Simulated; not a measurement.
# HfB (Fm-3m): notebook

One crystal, HfB, is run at these levels: PBE; tasks: single point, equation of state.

Everything below comes from runs of the program. Logs are shortened: lines on timing, memory, paths and dates and some standing lists are left out, and cuts for length are marked.

### 1 Starting point

It takes space group Fm-3m (No. 225, cubic). Conventional cell: a = 4.620 Å, b = 4.620 Å, c = 4.620 Å, α = 90.00°, β = 90.00°, γ = 90.00°. Hf (site symmetry m-3m) is surrounded by 6 B at 2.31 Å. B (site symmetry m-3m) is surrounded by 6 Hf at 2.31 Å.

### 2 Single point, PBE, 11.59 Å³/atom (volume scaled by 0.94)

File input.yaml:

```yaml
crystal:
  lattice:
    - [0.0, 2.2628439111, 2.2628439111]
    - [2.2628439111, 0.0, 2.2628439111]
    - [2.2628439111, 2.2628439111, 0.0]
  atoms:
    - { symbol: Hf, position: [0.5, 0.5, 0.5] }
    - { symbol: B, position: [0.0, 0.0, 0.0] }
hamiltonian:
  xc: pbe
  pseudopotentials: { kind: paw }
kpoints:
  mp_grid: { grid: [10, 10, 10] }
scf:
  occupations: { method: fermi_dirac, width: 0.05 }
output:
  forces: true
  stress: true
  eigenvalues: true
  write_density: true
  write_potential: true
  elf: true
  volumetric_format: npy
```

Potentials or basis: built-in PAW.

Command:

```console
dft run input.yaml --threads 2 --pin off --max-ram 5632MiB --backend cpu --events-out ev --progress --plain --runs-dir out
```

The log of the run:

```text
Warning: RAYON_NUM_THREADS=2 ignored (pool sized by the plan → 2); use --threads N
Engine: dft, x86_64-unknown-linux-gnu
Pseudopotentials: kind: paw
Pseudopotential: Hf, paw, valence charge 26, recommended cutoff 420 eV (normal), Hf.paw
Pseudopotential: B, paw, valence charge 3, recommended cutoff 420 eV (normal), B.paw
Functional definition: PBE
  parameter kappa = 0.804
  parameter beta = 0.06672455060314922
  exchange = pbe_x(kappa = kappa, mu = beta*pi^2/3)
  correlation = pbe_c(beta = beta)
Crystal: 2 atoms, lattice volume = 23.174 Å³
Basis set: ecut = 420 eV, 459 PW (Γ), exchange–correlation on 48×48×48 points (8 copies of the dense FFT grid, shifted against one another)
Bands: 19, of which v1, the nominal top of the filled ones, is band 15 counted from 1 (14 counted from 0)
Symmetry: 48 space group operations
Space group: Fm-3m (ITA 225), of the structure as read, at distance tolerance 2.9e-5 Å
k-points: 47 of 1000
Non-local potential: Hf, projectors of the file, l = 0: 3, l = 1: 2, l = 2: 2, l = 3: 3
Non-local potential: B, projectors of the file, l = 0: 2, l = 1: 2, l = 2: 1
PAW form: soft (Blöchl's): semilocal exchange-correlation on the pseudo side does not see the compensation charge
PAW one-centre angular grid: Hf, 590 points (default); XC on 64 Gauss nodes
PAW one-centre angular grid: B, 110 points (default); XC on 64 Gauss nodes
Initial density: superposition of atomic densities (neutral atoms: chi_scale 0, normalization atom), corrected by the library's trained network
Initial wavefunctions: pseudopotential atomic-orbital guess
Functional: x = pbe(κ = 0.804, μ = 0.2195149727645171), c = pbe(β = 0.06672455060314922)
SCF iter   1: F=—  HF=-15877.452732 eV  |F-HF|=—  |Δ(HF+E_count)|=         —  Δρ=4.03e-3  dr2=2.41e-3  ethr=1.77e-3  ⟨swp⟩=5.3  Hψ=3763  notcnv=0
preconditioner: auto → Kerker (q_TF=auto, 2.832 Å⁻¹)  [metal: Δε(μ)=0.106 eV  Ē_g=18.298 eV  σ=0.050 eV  W_gap=0.48  n_scr=14 (ndim 8)  ℏωp=40.1 eV  f_vac=0.000  D(μ)=0.91/eV (n_scr^D=8)]
SCF iter   2: F=—  HF=-15877.452506 eV  |F-HF|=—  |Δ(HF+E_count)|=   2.26e-4  Δρ=2.44e-3  dr2=8.92e-4  ethr=8.32e-6  ⟨swp⟩=1.8  Hψ=1395  notcnv=0
SCF iter   3: F=—  HF=-15877.452462 eV  |F-HF|=—  |Δ(HF+E_count)|=   4.46e-5  Δρ=3.92e-4  dr2=2.64e-5  ethr=3.08e-6  ⟨swp⟩=2.4  Hψ=1253  notcnv=0
SCF iter   4: F=—  HF=-15877.452450 eV  |F-HF|=—  |Δ(HF+E_count)|=   1.12e-5  Δρ=2.24e-4  dr2=1.12e-5  ethr=9.09e-8  ⟨swp⟩=2.1  Hψ=1577  notcnv=0
SCF iter   5: F=—  HF=-15877.452446 eV  |F-HF|=—  |Δ(HF+E_count)|=   4.58e-6  Δρ=7.63e-5  dr2=1.17e-6  ethr=3.86e-8  ⟨swp⟩=2.0  Hψ=1500  notcnv=0
SCF iter   6: F=—  HF=-15877.452445 eV  |F-HF|=—  |Δ(HF+E_count)|=   4.06e-7  Δρ=1.78e-5  dr2=4.61e-8  ethr=3.45e-10  ⟨swp⟩=7.3  Hψ=6438  notcnv=0
SCF iter   7: F=-15877.452445 eV  HF=-15877.452445 eV  |F-HF|=5.97e-10  |Δ(HF+E_count)|=   5.83e-8  Δρ=2.34e-6  dr2=5.99e-10  ethr=1.59e-10  ⟨swp⟩=7.6  Hψ=5310  notcnv=0
SCF 1 converged in 7 iterations: F = -15877.452445 eV  dr2 = 5.99e-10
SCF converged after 7 iterations
Free energy (F): -15877.452445 eV
Harris-Foulkes:  -15877.452445 eV  (|F-HF|=5.97e-10)
Internal energy: -15877.444373 eV  (E = F + TS)
E sigma→0 (E₀):  -15877.448409 eV
Entropy (-TS):   -0.008072 eV (-4.036 meV/atom)
Fermi energy:    20.982917 eV
--- Per-component energies (eV) ---
  E_band       = 165.118501
  E_kinetic    = 483.928865
  E_local      = -4846.286782  (includes V_loc(G=0)·N_el)
  E_nonlocal   = -1228.928405
  E_hartree    = 2327.276953
  E_xc         = -336.751604
  E_vxc        = -310.409155  (∫ρ·V_xc dr)
  E_paw        = -7009.872735  (= ΣΔE_a)
  E_vpaw       = 1412.259645  (= ΣTr[D̂ρ^β])
  E_aug_tail   = -0.000003  (compensation charges beyond the density's cutoff)
  E_ewald      = -5266.810663
  E_smearing   = -0.008072  (= −TS)
  E_closure    = -0.000000  (closes the sum)
  Σ components = -15877.452445   (vs F -15877.452445, Δ=0.00e0)
--- Forces (eV/Å), atoms counted from 1 ---
  atom   1  Hf     0.00000000     0.00000000     0.00000000
  atom   2  B     -0.00000000     0.00000000    -0.00000000
  max |Σ_I F_I| component: 2.34e-29 eV/Å
--- Stress (GPa, compression-positive) ---
       48.365951       0.000000       0.000000
       -0.000000      48.365951      -0.000000
       -0.000000      -0.000000      48.365951
  P = ⅓ Tr σ = 48.3660 GPa (483.660 kbar)
--- Band table (eV; the first three rows and the last of 47) ---
  k-point 0: bands = ["-38.6228", "-7.1017", "-7.1017", "-7.1017", "11.2315", "11.3905", "11.3905", "11.3905", "11.3984", "11.5066", "11.5066", "11.5066", "23.2085", "23.2085", "23.2085", "25.2199", "25.2199", "25.2199", "25.4012"]
  k-point 1: bands = ["-38.6170", "-7.1947", "-7.1108", "-7.1108", "11.3777", "11.3979", "11.3979", "11.4036", "11.4992", "11.4992", "11.5069", "11.5538", "22.3041", "22.8747", "22.8747", "24.0281", "24.0281", "25.6822", "27.5406"]
  k-point 2: bands = ["-38.6018", "-7.4307", "-7.1344", "-7.1344", "11.3753", "11.4173", "11.4173", "11.4186", "11.4810", "11.4810", "11.5077", "12.4121", "20.7754", "21.5270", "21.5270", "24.6303", "24.6303", "26.2123", "30.0632"]
  k-point 46: bands = ["-38.5411", "-7.7541", "-7.5990", "-7.4279", "11.4275", "11.4357", "11.4364", "11.4435", "11.4634", "11.4647", "11.4788", "15.1157", "19.6183", "19.8278", "20.0101", "25.8723", "27.7376", "29.4073", "29.5828"]
```

It took 0.88 s on 2 threads of AMD EPYC 7R43 (Zen 3), shared host; peak memory 0.37 GiB.

Results:

```yaml
Free_energy: -15877.4524 eV
Pressure: 48.4 GPa
Band_gap_on_the_k_mesh: none (metal or under the smearing width)
```

### 3 Single point, PBE, 11.83 Å³/atom (volume scaled by 0.96)

Changes to input.yaml since step 2:

```diff
@@ -2,5 +2,5 @@
   lattice:
-    - [0.0, 2.2628439111, 2.2628439111]
-    - [2.2628439111, 0.0, 2.2628439111]
-    - [2.2628439111, 2.2628439111, 0.0]
+    - [0.0, 2.2787799567, 2.2787799567]
+    - [2.2787799567, 0.0, 2.2787799567]
+    - [2.2787799567, 2.2787799567, 0.0]
   atoms:
```

Potentials or basis: built-in PAW.

Command:

```console
dft run input.yaml --threads 2 --pin off --max-ram 5632MiB --backend cpu --events-out ev --progress --plain --runs-dir out
```

Run time: 2 s. Hardware: 2 threads of AMD EPYC 7R43 (Zen 3), shared host; peak memory 0.37 GiB.

It converged, with:

| Quantity | Value |
| --- | --- |
| Free energy | -15877.5906 eV |
| Pressure | 41.5 GPa |
| Band gap on the k mesh | none (metal or under the smearing width) |

### 4 Single point, PBE, 12.08 Å³/atom (volume scaled by 0.98)

File input.yaml:

```yaml
crystal:
  lattice:
    - [0.0, 2.2944961772, 2.2944961772]
    - [2.2944961772, 0.0, 2.2944961772]
    - [2.2944961772, 2.2944961772, 0.0]
  atoms:
    - { symbol: Hf, position: [0.5, 0.5, 0.5] }
    - { symbol: B, position: [0.0, 0.0, 0.0] }
hamiltonian:
  xc: pbe
  pseudopotentials: { kind: paw }
kpoints:
  mp_grid: { grid: [10, 10, 10] }
scf:
  occupations: { method: fermi_dirac, width: 0.05 }
output:
  forces: true
  stress: true
  eigenvalues: true
```

Command:

```console
dft run input.yaml --threads 2 --pin off --max-ram 5632MiB --backend cpu --events-out ev --progress --plain --runs-dir out
```

It took 1.5 s on 2 threads of AMD EPYC 7R43 (Zen 3), shared host; peak memory 0.35 GiB.

Results (log left out):

- Free energy: -15877.7087 eV
- Pressure: 35.3 GPa
- Band gap on the k mesh: none (metal or under the smearing width)

### 5 Single point, PBE, 12.33 Å³/atom

Changes to input.yaml since step 4:

```diff
@@ -2,5 +2,5 @@
   lattice:
-    - [0.0, 2.2944961772, 2.2944961772]
-    - [2.2944961772, 0.0, 2.2944961772]
-    - [2.2944961772, 2.2944961772, 0.0]
+    - [0.0, 2.31, 2.31]
+    - [2.31, 0.0, 2.31]
+    - [2.31, 2.31, 0.0]
   atoms:
@@ -19 +19,5 @@
   eigenvalues: true
+  write_density: true
+  write_potential: true
+  elf: true
+  volumetric_format: npy
```

Command:

```console
dft run input.yaml --threads 2 --pin off --max-ram 5632MiB --backend cpu --events-out ev --progress --plain --runs-dir out
```

It took 1.8 s on 2 threads of AMD EPYC 7R43 (Zen 3), shared host; peak memory 0.36 GiB.

Results (log left out):

```
Free energy            : -15877.8083 eV
Pressure               : 29.6 GPa
Band gap on the k mesh : none (metal or under the smearing width)
```

### 6 Single point, PBE, 12.57 Å³/atom (volume scaled by 1.02)

Changes to input.yaml since step 5:

```diff
@@ -2,5 +2,5 @@
   lattice:
-    - [0.0, 2.31, 2.31]
-    - [2.31, 0.0, 2.31]
-    - [2.31, 2.31, 0.0]
+    - [0.0, 2.3252984591, 2.3252984591]
+    - [2.3252984591, 0.0, 2.3252984591]
+    - [2.3252984591, 2.3252984591, 0.0]
   atoms:
```

Potentials or basis: built-in PAW.

Command:

```console
dft run input.yaml --threads 2 --pin off --max-ram 5632MiB --backend cpu --events-out ev --progress --plain --runs-dir out
```

Run time: 1.7 s. Hardware: 2 threads of AMD EPYC 7R43 (Zen 3), shared host; peak memory 0.36 GiB.

It converged, with:

| Item | Value |
| --- | --- |
| Free energy | -15877.8912 eV |
| Pressure | 24.3 GPa |
| Band gap on the k mesh | none (metal or under the smearing width) |

### 7 Single point, PBE, 12.82 Å³/atom (volume scaled by 1.04)

File input.yaml:

```yaml
crystal:
  lattice:
    - [0.0, 2.3403982228, 2.3403982228]
    - [2.3403982228, 0.0, 2.3403982228]
    - [2.3403982228, 2.3403982228, 0.0]
  atoms:
    - { symbol: Hf, position: [0.5, 0.5, 0.5] }
    - { symbol: B, position: [0.0, 0.0, 0.0] }
hamiltonian:
  xc: pbe
  pseudopotentials: { kind: paw }
kpoints:
  mp_grid: { grid: [10, 10, 10] }
scf:
  occupations: { method: fermi_dirac, width: 0.05 }
output:
  forces: true
  stress: true
  eigenvalues: true
```

Command:

```console
dft run input.yaml --threads 2 --pin off --max-ram 5632MiB --backend cpu --events-out ev --progress --plain --runs-dir out
```

Run time: 1.2 s. Hardware: 2 threads of AMD EPYC 7R43 (Zen 3), shared host; peak memory 0.36 GiB.

The run converged. Its results:

```
Free energy            : -15877.9586 eV
Pressure               : 19.6 GPa
Band gap on the k mesh : none (metal or under the smearing width)
```

### 8 Single point, PBE, 13.07 Å³/atom (volume scaled by 1.06)

Changes to input.yaml since step 7:

```diff
@@ -2,5 +2,5 @@
   lattice:
-    - [0.0, 2.3403982228, 2.3403982228]
-    - [2.3403982228, 0.0, 2.3403982228]
-    - [2.3403982228, 2.3403982228, 0.0]
+    - [0.0, 2.3553056198, 2.3553056198]
+    - [2.3553056198, 0.0, 2.3553056198]
+    - [2.3553056198, 2.3553056198, 0.0]
   atoms:
@@ -19 +19,5 @@
   eigenvalues: true
+  write_density: true
+  write_potential: true
+  elf: true
+  volumetric_format: npy
```

Command:

```console
dft run input.yaml --threads 2 --pin off --max-ram 5632MiB --backend cpu --events-out ev --progress --plain --runs-dir out
```

Wall time 1.7 s (2 threads of AMD EPYC 7R43 (Zen 3), shared host); peak memory 0.37 GiB.

It converged, with:

| Property | Result |
| --- | --- |
| Free energy | -15878.0119 eV |
| Pressure | 15.2 GPa |
| Band gap on the k mesh | none (metal or under the smearing width) |

### 9 Equation of state, PBE

Potentials or basis: built-in PAW.

This step only gathers the single runs of the series.

Results:

```yaml
Equilibrium_volume: "14.13 Å³/atom (rough: see the caveat)"
Bulk_modulus: 167 GPa (rough)
```

Energy against volume, from the lowest point:
| volume (Å³/atom) | energy (meV/atom) |
| --- | --- |
| 11.587 | 279.73 |
| 11.833 | 210.65 |
| 12.080 | 151.62 |
| 12.326 | 101.79 |
| 12.573 | 60.38 |
| 12.819 | 26.66 |
| 13.066 | 0.00 |

Caveat: the minimum lies near or beyond the end of the volumes run.
